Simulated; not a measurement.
# MgSe: a line through an energy map

How does the energy of MgSe (P6_3mc, No. 186; 4 atoms in the cell) vary with shift of Mg1 along [0 0 1], at c/a of the conventional cell at fixed volume = 1.482?

Computed with an electronic-structure code (DFT LDA, scalar-relativistic, plane waves, PAW, unless a step's input says otherwise).

15 further runs of the same task are left out: 15 set aside as unsound or not needed.

### 1 The structure to begin with

It takes space group P6_3mc (No. 186, hexagonal). The conventional cell has a = 4.171 Å, b = 4.171 Å, c = 6.717 Å, α = 90.00°, β = 90.00°, γ = 120.00°. Mg (site symmetry 3m) is surrounded by 4 Se at 2.54 to 2.55 Å. Around Se (site symmetry 3m) lie 4 Mg at 2.54 to 2.55 Å.

Coordinates:

```cif
data_structure
_symmetry_space_group_name_H-M 'P 1'
_symmetry_Int_Tables_number 1
_cell_length_a 4.1709
_cell_length_b 4.1709
_cell_length_c 6.7175
_cell_angle_alpha 90.000
_cell_angle_beta 90.000
_cell_angle_gamma 120.000
_cell_volume 101.20
loop_
_atom_site_label
_atom_site_type_symbol
_atom_site_fract_x
_atom_site_fract_y
_atom_site_fract_z
_atom_site_occupancy
Mg1 Mg 0.66667 0.33333 0.49788 1
Mg2 Mg 0.33333 0.66667 0.99788 1
Se1 Se 0.66667 0.33333 0.87712 1
Se2 Se 0.33333 0.66667 0.37712 1
```

It goes back to an entry of the Materials Project, which need not be the stable form.

This cell was relaxed beforehand with the same method: volume 25.30 Å³/atom, gap on the mesh 2.55 eV.

### 2 What is varied

Atoms count from 1 in the order of the input.

The energy is mapped over a free internal coordinate and the cell.

The axes are (1) shift of Mg1 along [0 0 1], its symmetry partners moved as symmetry demands (measured in the relaxed cell): 7 values from −0.305 Å; (2) c/a of the conventional cell at fixed volume: 7 values from 1.482 to 1.739.

Nothing else is relaxed (all other coordinates fixed). Energies count from the relaxed crystal. Points are written as (first, second).

### 3 Point (−0.305 Å, 1.482)

The input, input.yaml:

```yaml
crystal:
  lattice:
    - [4.288452108, 0.0, 0.0]
    - [-2.144226054, 3.7139084684, 0.0]
    - [0.0, 0.0, 6.3541994884]
  atoms:
    - { symbol: Mg, position: [0.6666666667, 0.3333333333, 0.4524763412] }
    - { symbol: Mg, position: [0.3333333333, 0.6666666667, 0.9524763412] }
    - { symbol: Se, position: [0.6666666667, 0.3333333333, 0.8771196289] }
    - { symbol: Se, position: [0.3333333333, 0.6666666667, 0.3771196289] }
basis:
  ecutwfc: 520.0
kpoints:
  mp_grid: { grid: [6, 6, 4] }
hamiltonian:
  xc: lda
scf:
  occupations: { method: gaussian, width: 0.05 }
output:
  forces: true
  stress: true
  eigenvalues: true
```

Run with:

```console
dft run input.yaml --threads 1 --pin off --max-ram 2048MiB --backend cpu --events-out ev --progress --plain --runs-dir out
```

Standard output:

```text
Warning: RAYON_NUM_THREADS=1 ignored (pool sized by the plan → 1); use --threads N
Engine: dft, x86_64-unknown-linux-gnu
Pseudopotentials: kind: paw
Pseudopotential: Mg, paw, valence charge 10, recommended cutoff 420 eV (normal), Mg.paw
Pseudopotential: Se, paw, valence charge 16, recommended cutoff 420 eV (normal), Se.paw
Functional definition: SPW92
  exchange = slater_x
  correlation = pw_c
Crystal: 4 atoms, lattice volume = 101.203 Å³
Basis set: ecut = 520 eV, 2681 PW (Γ)
Bands: 32, of which v1, the nominal top of the filled ones, is band 26 counted from 1 (25 counted from 0)
Symmetry: 12 space group operations
Space group: P63mc (ITA 186), of the structure as read, at distance tolerance 4.7e-5 Å
k-points: 21 of 144 (time reversal used)
Non-local potential: Mg, projectors of the file, l = 0: 3, l = 1: 2, l = 2: 1
Non-local potential: Se, projectors of the file, l = 0: 2, l = 1: 2, l = 2: 3, l = 3: 1
PAW form: soft (Blöchl's): semilocal exchange-correlation on the pseudo side does not see the compensation charge
PAW frozen core: Mg, regenerated for the run's functional, and the local potential with it (the file was generated under x = pbe(κ = 0.804, μ = 0.2195149727645171), c = pbe(β = 0.06672455060314922))
PAW frozen core: Se, regenerated for the run's functional, and the local potential with it (the file was generated under x = pbe(κ = 0.804, μ = 0.2195149727645171), c = pbe(β = 0.06672455060314922))
PAW one-centre angular grid: Mg, 110 points (default); XC on 64 Gauss nodes
PAW one-centre angular grid: Se, 590 points (default); XC on 64 Gauss nodes
Initial density: superposition of atomic densities (neutral atoms: chi_scale 0, normalization atom), corrected by the library's trained network
Initial wavefunctions: pseudopotential atomic-orbital guess
Functional: x = slater, c = lda
SCF iter   1: F=—  HF=-14574.589553 eV  |F-HF|=—  |Δ(HF+E_count)|=         —  Δρ=5.44e-3  dr2=1.20e-2  ethr=1.77e-3  ⟨swp⟩=6.3  Hψ=3050  notcnv=0
preconditioner: auto → Resta (q_TF=auto, 2.442 Å⁻¹)  ε∞=3.2  [insulator: Δε(μ)=1.934 eV  Ē_g=9.984 eV  σ=0.050 eV  W_gap=1.00  n_scr=22 (ndim 8)  ℏωp=14.8 eV  f_vac=0.110  D(μ)=0.00/eV (n_scr^D=0)  ε∞_Penn≈3.2]
SCF iter   2: F=—  HF=-14574.581479 eV  |F-HF|=—  |Δ(HF+E_count)|=   8.07e-3  Δρ=2.48e-3  dr2=3.40e-3  ethr=2.30e-5  ⟨swp⟩=2.0  Hψ=1447  notcnv=0  defer=28
SCF iter   3: F=—  HF=-14574.580608 eV  |F-HF|=—  |Δ(HF+E_count)|=   8.71e-4  Δρ=6.60e-4  dr2=3.97e-4  ethr=6.54e-6  ⟨swp⟩=2.0  Hψ=1011  notcnv=0  defer=12
automatic band count: iteration 3 solves 31 bands in place of 32: the levels show a gap, and the empty bands left out lie too high to hold charge; the band table lists the bands solved (type scf.n_extra_bands for more)
SCF iter   4: F=—  HF=-14574.580574 eV  |F-HF|=—  |Δ(HF+E_count)|=   3.46e-5  Δρ=7.81e-5  dr2=6.56e-6  ethr=7.63e-7  ⟨swp⟩=2.0  Hψ=755  notcnv=0  defer=12
SCF iter   5: F=—  HF=-14574.580569 eV  |F-HF|=—  |Δ(HF+E_count)|=   4.39e-6  Δρ=4.17e-5  dr2=1.36e-6  ethr=1.26e-8  ⟨swp⟩=2.0  Hψ=1137  notcnv=0  defer=12
SCF iter   6: F=-14574.580570 eV  HF=-14574.580570 eV  |F-HF|=2.67e-8  |Δ(HF+E_count)|=   9.70e-7  Δρ=5.90e-6  dr2=6.54e-8  ethr=1.92e-10  ⟨swp⟩=5.7  Hψ=2936  notcnv=0
SCF 1 converged in 6 iterations: F = -14574.580570 eV  dr2 = 6.54e-8
SCF converged after 6 iterations
Free energy (F): -14574.580570 eV
Harris-Foulkes:  -14574.580570 eV  (|F-HF|=2.67e-8)
Internal energy: -14574.580570 eV  (E = F + TS)
E sigma→0 (E₀):  -14574.580570 eV
Fermi energy:    5.900431 eV
--- Per-component energies (eV) ---
  E_band       = -1542.227962
  E_kinetic    = 394.186149
  E_local      = -8738.736792  (includes V_loc(G=0)·N_el)
  E_nonlocal   = -987.648453
  E_hartree    = 3846.387752
  E_xc         = -266.772968
  E_vxc        = -274.473214  (∫ρ·V_xc dr)
  E_paw        = -4195.415158  (= ΣΔE_a)
  E_vpaw       = 371.663562  (= ΣTr[D̂ρ^β])
  E_aug_tail   = -0.000442  (compensation charges beyond the density's cutoff)
  E_ewald      = -4631.316341
  E_core_change = 4.735683  (= ΣΔE_core)
  E_smearing   = -0.000000  (= −TS)
  E_closure    = -0.000000  (closes the sum)
  Σ components = -14574.580570   (vs F -14574.580570, Δ=0.00e0)
--- Forces (eV/Å), atoms counted from 1 ---
  atom   1  Mg     0.00000000     0.00000000     0.41001950
  atom   2  Mg     0.00000000    -0.00000000     0.41001950
  atom   3  Se     0.00000000     0.00000000    -0.41006676
  atom   4  Se    -0.00000000    -0.00000000    -0.41006676
  max |Σ_I F_I| component: 9.45e-5 eV/Å
--- Stress (GPa, compression-positive) ---
        0.139049      -0.000000       0.000000
        0.000000       0.139049       0.000000
        0.000000       0.000000      -2.227478
  P = ⅓ Tr σ = -0.6498 GPa (-6.498 kbar)
--- Band table (eV; the first three rows and the last of 21) ---
  k-point 0: bands = ["-69.4038", "-69.4037", "-41.4435", "-41.4435", "-41.4435", "-41.4435", "-41.4234", "-41.4234", "-41.4231", "-41.4231", "-41.4224", "-41.4222", "-36.8435", "-36.8414", "-36.8253", "-36.8253", "-36.8248", "-36.8248", "-7.5052", "-6.7420", "1.2009", "3.4810", "3.4810", "4.1031", "4.1031", "4.9294", "6.8714", "7.6595", "10.6970", "10.6970", "11.8774"]
  k-point 1: bands = ["-69.4038", "-69.4038", "-41.4435", "-41.4435", "-41.4435", "-41.4435", "-41.4233", "-41.4233", "-41.4231", "-41.4231", "-41.4224", "-41.4223", "-36.8432", "-36.8417", "-36.8252", "-36.8252", "-36.8249", "-36.8249", "-7.4071", "-6.8702", "1.5740", "3.5649", "3.5649", "3.9372", "4.0042", "4.0042", "7.7882", "7.9053", "10.6640", "10.6640", "11.4576"]
  k-point 2: bands = ["-69.4038", "-69.4038", "-41.4435", "-41.4435", "-41.4435", "-41.4435", "-41.4232", "-41.4232", "-41.4232", "-41.4232", "-41.4223", "-41.4223", "-36.8425", "-36.8425", "-36.8250", "-36.8250", "-36.8250", "-36.8250", "-7.1534", "-7.1534", "2.5751", "2.5751", "3.7771", "3.7771", "3.7771", "3.7771", "8.3471", "8.3471", "10.8847", "10.8847", "10.8847"]
  k-point 20: bands = ["-69.4038", "-69.4038", "-41.4432", "-41.4432", "-41.4430", "-41.4430", "-41.4233", "-41.4233", "-41.4232", "-41.4232", "-41.4224", "-41.4224", "-36.8424", "-36.8424", "-36.8262", "-36.8262", "-36.8258", "-36.8258", "-6.7476", "-6.7476", "1.2207", "1.2207", "2.2102", "2.2102", "4.1778", "4.1778", "9.4353", "9.4353", "10.5553", "10.5553", "11.9220"]
```

It took 6.1 s on 1 thread of Intel Xeon Platinum 8259CL at 2.50GHz (Skylake/Cascade Lake), shared host; peak memory 0.41 GiB.

That is 29 meV/atom from the zero.

### 4 The run at (−0.203 Å, 1.482)

Changes to input.yaml since step 3:

```diff
@@ -6,4 +6,4 @@
   atoms:
-    - { symbol: Mg, position: [0.6666666667, 0.3333333333, 0.4524763412] }
-    - { symbol: Mg, position: [0.3333333333, 0.6666666667, 0.9524763412] }
+    - { symbol: Mg, position: [0.6666666667, 0.3333333333, 0.46761598] }
+    - { symbol: Mg, position: [0.3333333333, 0.6666666667, 0.96761598] }
     - { symbol: Se, position: [0.6666666667, 0.3333333333, 0.8771196289] }
```

Run with:

```console
dft run input.yaml --threads 1 --pin off --max-ram 2048MiB --backend cpu --events-out ev --progress --plain --runs-dir out
```

Standard output:

```text
Warning: RAYON_NUM_THREADS=1 ignored (pool sized by the plan → 1); use --threads N
[... 7 set-up lines as earlier in the session ...]
Crystal: 4 atoms, lattice volume = 101.203 Å³
Basis set: ecut = 520 eV, 2681 PW (Γ)
Bands: 32, of which v1, the nominal top of the filled ones, is band 26 counted from 1 (25 counted from 0)
[... 2 set-up lines as earlier in the session ...]
k-points: 21 of 144 (time reversal used)
[... 10 set-up lines as earlier in the session ...]
SCF iter   1: F=—  HF=-14574.650765 eV  |F-HF|=—  |Δ(HF+E_count)|=         —  Δρ=5.46e-3  dr2=1.20e-2  ethr=1.77e-3  ⟨swp⟩=6.3  Hψ=3061  notcnv=0
preconditioner: auto → Resta (q_TF=auto, 2.442 Å⁻¹)  ε∞=3.2  [insulator: Δε(μ)=2.082 eV  Ē_g=10.005 eV  σ=0.050 eV  W_gap=1.00  n_scr=22 (ndim 8)  ℏωp=14.8 eV  f_vac=0.111  D(μ)=0.00/eV (n_scr^D=0)  ε∞_Penn≈3.2]
SCF iter   2: F=—  HF=-14574.642625 eV  |F-HF|=—  |Δ(HF+E_count)|=   8.14e-3  Δρ=2.49e-3  dr2=3.41e-3  ethr=2.32e-5  ⟨swp⟩=2.0  Hψ=1452  notcnv=0  defer=28
SCF iter   3: F=—  HF=-14574.641754 eV  |F-HF|=—  |Δ(HF+E_count)|=   8.72e-4  Δρ=6.61e-4  dr2=3.98e-4  ethr=6.56e-6  ⟨swp⟩=2.0  Hψ=1011  notcnv=0  defer=13
automatic band count: iteration 3 solves 31 bands in place of 32: the levels show a gap, and the empty bands left out lie too high to hold charge; the band table lists the bands solved (type scf.n_extra_bands for more)
SCF iter   4: F=—  HF=-14574.641718 eV  |F-HF|=—  |Δ(HF+E_count)|=   3.57e-5  Δρ=7.60e-5  dr2=6.23e-6  ethr=7.66e-7  ⟨swp⟩=2.0  Hψ=755  notcnv=0  defer=13
SCF iter   5: F=—  HF=-14574.641716 eV  |F-HF|=—  |Δ(HF+E_count)|=   1.73e-6  Δρ=4.12e-5  dr2=1.40e-6  ethr=1.20e-8  ⟨swp⟩=2.0  Hψ=1137  notcnv=0  defer=13
SCF iter   6: F=-14574.641717 eV  HF=-14574.641717 eV  |F-HF|=3.41e-8  |Δ(HF+E_count)|=   1.00e-6  Δρ=6.43e-6  dr2=7.86e-8  ethr=1.92e-10  ⟨swp⟩=5.7  Hψ=2909  notcnv=0
SCF 1 converged in 6 iterations: F = -14574.641717 eV  dr2 = 7.86e-8
SCF converged after 6 iterations
Free energy (F): -14574.641717 eV
Harris-Foulkes:  -14574.641717 eV  (|F-HF|=3.41e-8)
Internal energy: -14574.641717 eV  (E = F + TS)
E sigma→0 (E₀):  -14574.641717 eV
Fermi energy:    5.837721 eV
--- Per-component energies (eV) ---
  E_band       = -1541.985482
  E_kinetic    = 394.288076
  E_local      = -8745.202702  (includes V_loc(G=0)·N_el)
  E_nonlocal   = -987.643526
  E_hartree    = 3849.682623
  E_xc         = -266.831532
  E_vxc        = -274.550669  (∫ρ·V_xc dr)
  E_paw        = -4195.376418  (= ΣΔE_a)
  E_vpaw       = 371.751586  (= ΣTr[D̂ρ^β])
  E_aug_tail   = -0.000439  (compensation charges beyond the density's cutoff)
  E_ewald      = -4628.293482
  E_core_change = 4.735683  (= ΣΔE_core)
  E_smearing   = -0.000000  (= −TS)
  E_closure    = -0.000000  (closes the sum)
  Σ components = -14574.641717   (vs F -14574.641717, Δ=0.00e0)
--- Forces (eV/Å), atoms counted from 1 ---
  atom   1  Mg     0.00000000     0.00000000     0.19954443
  atom   2  Mg     0.00000000    -0.00000000     0.19954443
  atom   3  Se     0.00000000     0.00000000    -0.19959356
  atom   4  Se    -0.00000000    -0.00000000    -0.19959356
  max |Σ_I F_I| component: 9.83e-5 eV/Å
--- Stress (GPa, compression-positive) ---
       -0.647527       0.000000      -0.000000
       -0.000000      -0.647527       0.000000
        0.000000       0.000000      -0.355361
  P = ⅓ Tr σ = -0.5501 GPa (-5.501 kbar)
--- Band table (eV; the first three rows and the last of 21) ---
  k-point 0: bands = ["-69.3722", "-69.3722", "-41.4468", "-41.4468", "-41.4468", "-41.4468", "-41.4299", "-41.4297", "-41.4297", "-41.4296", "-41.4295", "-41.4295", "-36.8081", "-36.8057", "-36.7959", "-36.7959", "-36.7954", "-36.7954", "-7.5130", "-6.7429", "1.1184", "3.5146", "3.5146", "4.1430", "4.1430", "4.7927", "6.8828", "7.6974", "10.7201", "10.7201", "11.9394"]
  k-point 1: bands = ["-69.3722", "-69.3722", "-41.4468", "-41.4468", "-41.4468", "-41.4468", "-41.4298", "-41.4297", "-41.4297", "-41.4296", "-41.4295", "-41.4295", "-36.8077", "-36.8060", "-36.7958", "-36.7958", "-36.7955", "-36.7955", "-7.4142", "-6.8725", "1.4914", "3.5991", "3.5991", "3.8375", "4.0430", "4.0430", "7.7627", "7.9357", "10.6814", "10.6814", "11.4958"]
  k-point 2: bands = ["-69.3722", "-69.3722", "-41.4468", "-41.4468", "-41.4468", "-41.4468", "-41.4297", "-41.4297", "-41.4296", "-41.4296", "-41.4296", "-41.4296", "-36.8069", "-36.8069", "-36.7957", "-36.7957", "-36.7957", "-36.7957", "-7.1584", "-7.1584", "2.4895", "2.4895", "3.8134", "3.8134", "3.8134", "3.8134", "8.3430", "8.3430", "10.9044", "10.9044", "10.9044"]
  k-point 20: bands = ["-69.3722", "-69.3722", "-41.4466", "-41.4466", "-41.4465", "-41.4465", "-41.4298", "-41.4298", "-41.4296", "-41.4296", "-41.4295", "-41.4295", "-36.8068", "-36.8068", "-36.7968", "-36.7968", "-36.7964", "-36.7964", "-6.7587", "-6.7587", "1.2251", "1.2251", "2.2382", "2.2382", "4.1041", "4.1041", "9.4935", "9.4935", "10.5211", "10.5211", "11.8891"]
```

Wall time 6 s (1 thread of Intel Xeon Platinum 8259CL at 2.50GHz (Skylake/Cascade Lake), shared host); peak memory 0.41 GiB.

On the map this point reads 14 meV/atom.

### 5 Variant: same input

Changes to input.yaml since step 4:

```diff
@@ -20,3 +20,3 @@
   forces: true
+  eigenvalues: true
   stress: true
-  eigenvalues: true
```

Run with:

```console
dft run input.yaml --threads 1 --pin off --max-ram 2048MiB --backend cpu --events-out ev --progress --plain --runs-dir out
```

Standard output:

```text
Warning: RAYON_NUM_THREADS=1 ignored (pool sized by the plan → 1); use --threads N
[... 7 set-up lines as earlier in the session ...]
Crystal: 4 atoms, lattice volume = 101.203 Å³
Basis set: ecut = 520 eV, 2681 PW (Γ)
Bands: 32, of which v1, the nominal top of the filled ones, is band 26 counted from 1 (25 counted from 0)
[... 2 set-up lines as earlier in the session ...]
k-points: 21 of 144 (time reversal used)
[... 10 set-up lines as earlier in the session ...]
SCF iter   1: F=—  HF=-14574.650765 eV  |F-HF|=—  |Δ(HF+E_count)|=         —  Δρ=5.46e-3  dr2=1.20e-2  ethr=1.77e-3  ⟨swp⟩=6.3  Hψ=3061  notcnv=0
preconditioner: auto → Resta (q_TF=auto, 2.442 Å⁻¹)  ε∞=3.2  [insulator: Δε(μ)=2.082 eV  Ē_g=10.005 eV  σ=0.050 eV  W_gap=1.00  n_scr=22 (ndim 8)  ℏωp=14.8 eV  f_vac=0.111  D(μ)=0.00/eV (n_scr^D=0)  ε∞_Penn≈3.2]
SCF iter   2: F=—  HF=-14574.642625 eV  |F-HF|=—  |Δ(HF+E_count)|=   8.14e-3  Δρ=2.49e-3  dr2=3.41e-3  ethr=2.32e-5  ⟨swp⟩=2.0  Hψ=1452  notcnv=0  defer=28
SCF iter   3: F=—  HF=-14574.641754 eV  |F-HF|=—  |Δ(HF+E_count)|=   8.72e-4  Δρ=6.61e-4  dr2=3.98e-4  ethr=6.56e-6  ⟨swp⟩=2.0  Hψ=1011  notcnv=0  defer=13
automatic band count: iteration 3 solves 31 bands in place of 32: the levels show a gap, and the empty bands left out lie too high to hold charge; the band table lists the bands solved (type scf.n_extra_bands for more)
SCF iter   4: F=—  HF=-14574.641718 eV  |F-HF|=—  |Δ(HF+E_count)|=   3.57e-5  Δρ=7.60e-5  dr2=6.23e-6  ethr=7.66e-7  ⟨swp⟩=2.0  Hψ=755  notcnv=0  defer=13
SCF iter   5: F=—  HF=-14574.641716 eV  |F-HF|=—  |Δ(HF+E_count)|=   1.73e-6  Δρ=4.12e-5  dr2=1.40e-6  ethr=1.20e-8  ⟨swp⟩=2.0  Hψ=1137  notcnv=0  defer=13
SCF iter   6: F=-14574.641717 eV  HF=-14574.641717 eV  |F-HF|=3.41e-8  |Δ(HF+E_count)|=   1.00e-6  Δρ=6.43e-6  dr2=7.86e-8  ethr=1.92e-10  ⟨swp⟩=5.7  Hψ=2909  notcnv=0
SCF 1 converged in 6 iterations: F = -14574.641717 eV  dr2 = 7.86e-8
SCF converged after 6 iterations
Free energy (F): -14574.641717 eV
Harris-Foulkes:  -14574.641717 eV  (|F-HF|=3.41e-8)
Internal energy: -14574.641717 eV  (E = F + TS)
E sigma→0 (E₀):  -14574.641717 eV
Fermi energy:    5.837721 eV
--- Per-component energies (eV) ---
  E_band       = -1541.985482
  E_kinetic    = 394.288076
  E_local      = -8745.202702  (includes V_loc(G=0)·N_el)
  E_nonlocal   = -987.643526
  E_hartree    = 3849.682623
  E_xc         = -266.831532
  E_vxc        = -274.550669  (∫ρ·V_xc dr)
  E_paw        = -4195.376418  (= ΣΔE_a)
  E_vpaw       = 371.751586  (= ΣTr[D̂ρ^β])
  E_aug_tail   = -0.000439  (compensation charges beyond the density's cutoff)
  E_ewald      = -4628.293482
  E_core_change = 4.735683  (= ΣΔE_core)
  E_smearing   = -0.000000  (= −TS)
  E_closure    = -0.000000  (closes the sum)
  Σ components = -14574.641717   (vs F -14574.641717, Δ=0.00e0)
--- Forces (eV/Å), atoms counted from 1 ---
  atom   1  Mg     0.00000000     0.00000000     0.19954443
  atom   2  Mg     0.00000000    -0.00000000     0.19954443
  atom   3  Se     0.00000000     0.00000000    -0.19959356
  atom   4  Se    -0.00000000    -0.00000000    -0.19959356
  max |Σ_I F_I| component: 9.83e-5 eV/Å
--- Stress (GPa, compression-positive) ---
       -0.647527       0.000000      -0.000000
       -0.000000      -0.647527       0.000000
        0.000000       0.000000      -0.355361
  P = ⅓ Tr σ = -0.5501 GPa (-5.501 kbar)
--- Band table (eV; the first three rows and the last of 21) ---
  k-point 0: bands = ["-69.3722", "-69.3722", "-41.4468", "-41.4468", "-41.4468", "-41.4468", "-41.4299", "-41.4297", "-41.4297", "-41.4296", "-41.4295", "-41.4295", "-36.8081", "-36.8057", "-36.7959", "-36.7959", "-36.7954", "-36.7954", "-7.5130", "-6.7429", "1.1184", "3.5146", "3.5146", "4.1430", "4.1430", "4.7927", "6.8828", "7.6974", "10.7201", "10.7201", "11.9394"]
  k-point 1: bands = ["-69.3722", "-69.3722", "-41.4468", "-41.4468", "-41.4468", "-41.4468", "-41.4298", "-41.4297", "-41.4297", "-41.4296", "-41.4295", "-41.4295", "-36.8077", "-36.8060", "-36.7958", "-36.7958", "-36.7955", "-36.7955", "-7.4142", "-6.8725", "1.4914", "3.5991", "3.5991", "3.8375", "4.0430", "4.0430", "7.7627", "7.9357", "10.6814", "10.6814", "11.4958"]
  k-point 2: bands = ["-69.3722", "-69.3722", "-41.4468", "-41.4468", "-41.4468", "-41.4468", "-41.4297", "-41.4297", "-41.4296", "-41.4296", "-41.4296", "-41.4296", "-36.8069", "-36.8069", "-36.7957", "-36.7957", "-36.7957", "-36.7957", "-7.1584", "-7.1584", "2.4895", "2.4895", "3.8134", "3.8134", "3.8134", "3.8134", "8.3430", "8.3430", "10.9044", "10.9044", "10.9044"]
  k-point 20: bands = ["-69.3722", "-69.3722", "-41.4466", "-41.4466", "-41.4465", "-41.4465", "-41.4298", "-41.4298", "-41.4296", "-41.4296", "-41.4295", "-41.4295", "-36.8068", "-36.8068", "-36.7968", "-36.7968", "-36.7964", "-36.7964", "-6.7587", "-6.7587", "1.2251", "1.2251", "2.2382", "2.2382", "4.1041", "4.1041", "9.4935", "9.4935", "10.5211", "10.5211", "11.8891"]
```

Run time: 5.8 s. Hardware: 1 thread of Intel Xeon Platinum 8259CL at 2.50GHz (Skylake/Cascade Lake), shared host; peak memory 0.41 GiB.

| run | ending | energy change | pressure (GPa) | gap (eV) | force (eV/Å) | cycles | time |
| --- | --- | --- | --- | --- | --- | --- | --- |
| step 4 | converged | 0 | -0.6 | 2.09 | 0.20 | 6 | 6 s |
| variant | converged | 0.0 meV/atom | -0.6 | 2.09 | 0.20 | 6 | 5.8 s |

Energy and cycle count are those of the reference, so the change (incidental keys) left the result and the number of cycles as they were.

[end of part 1 of 2]
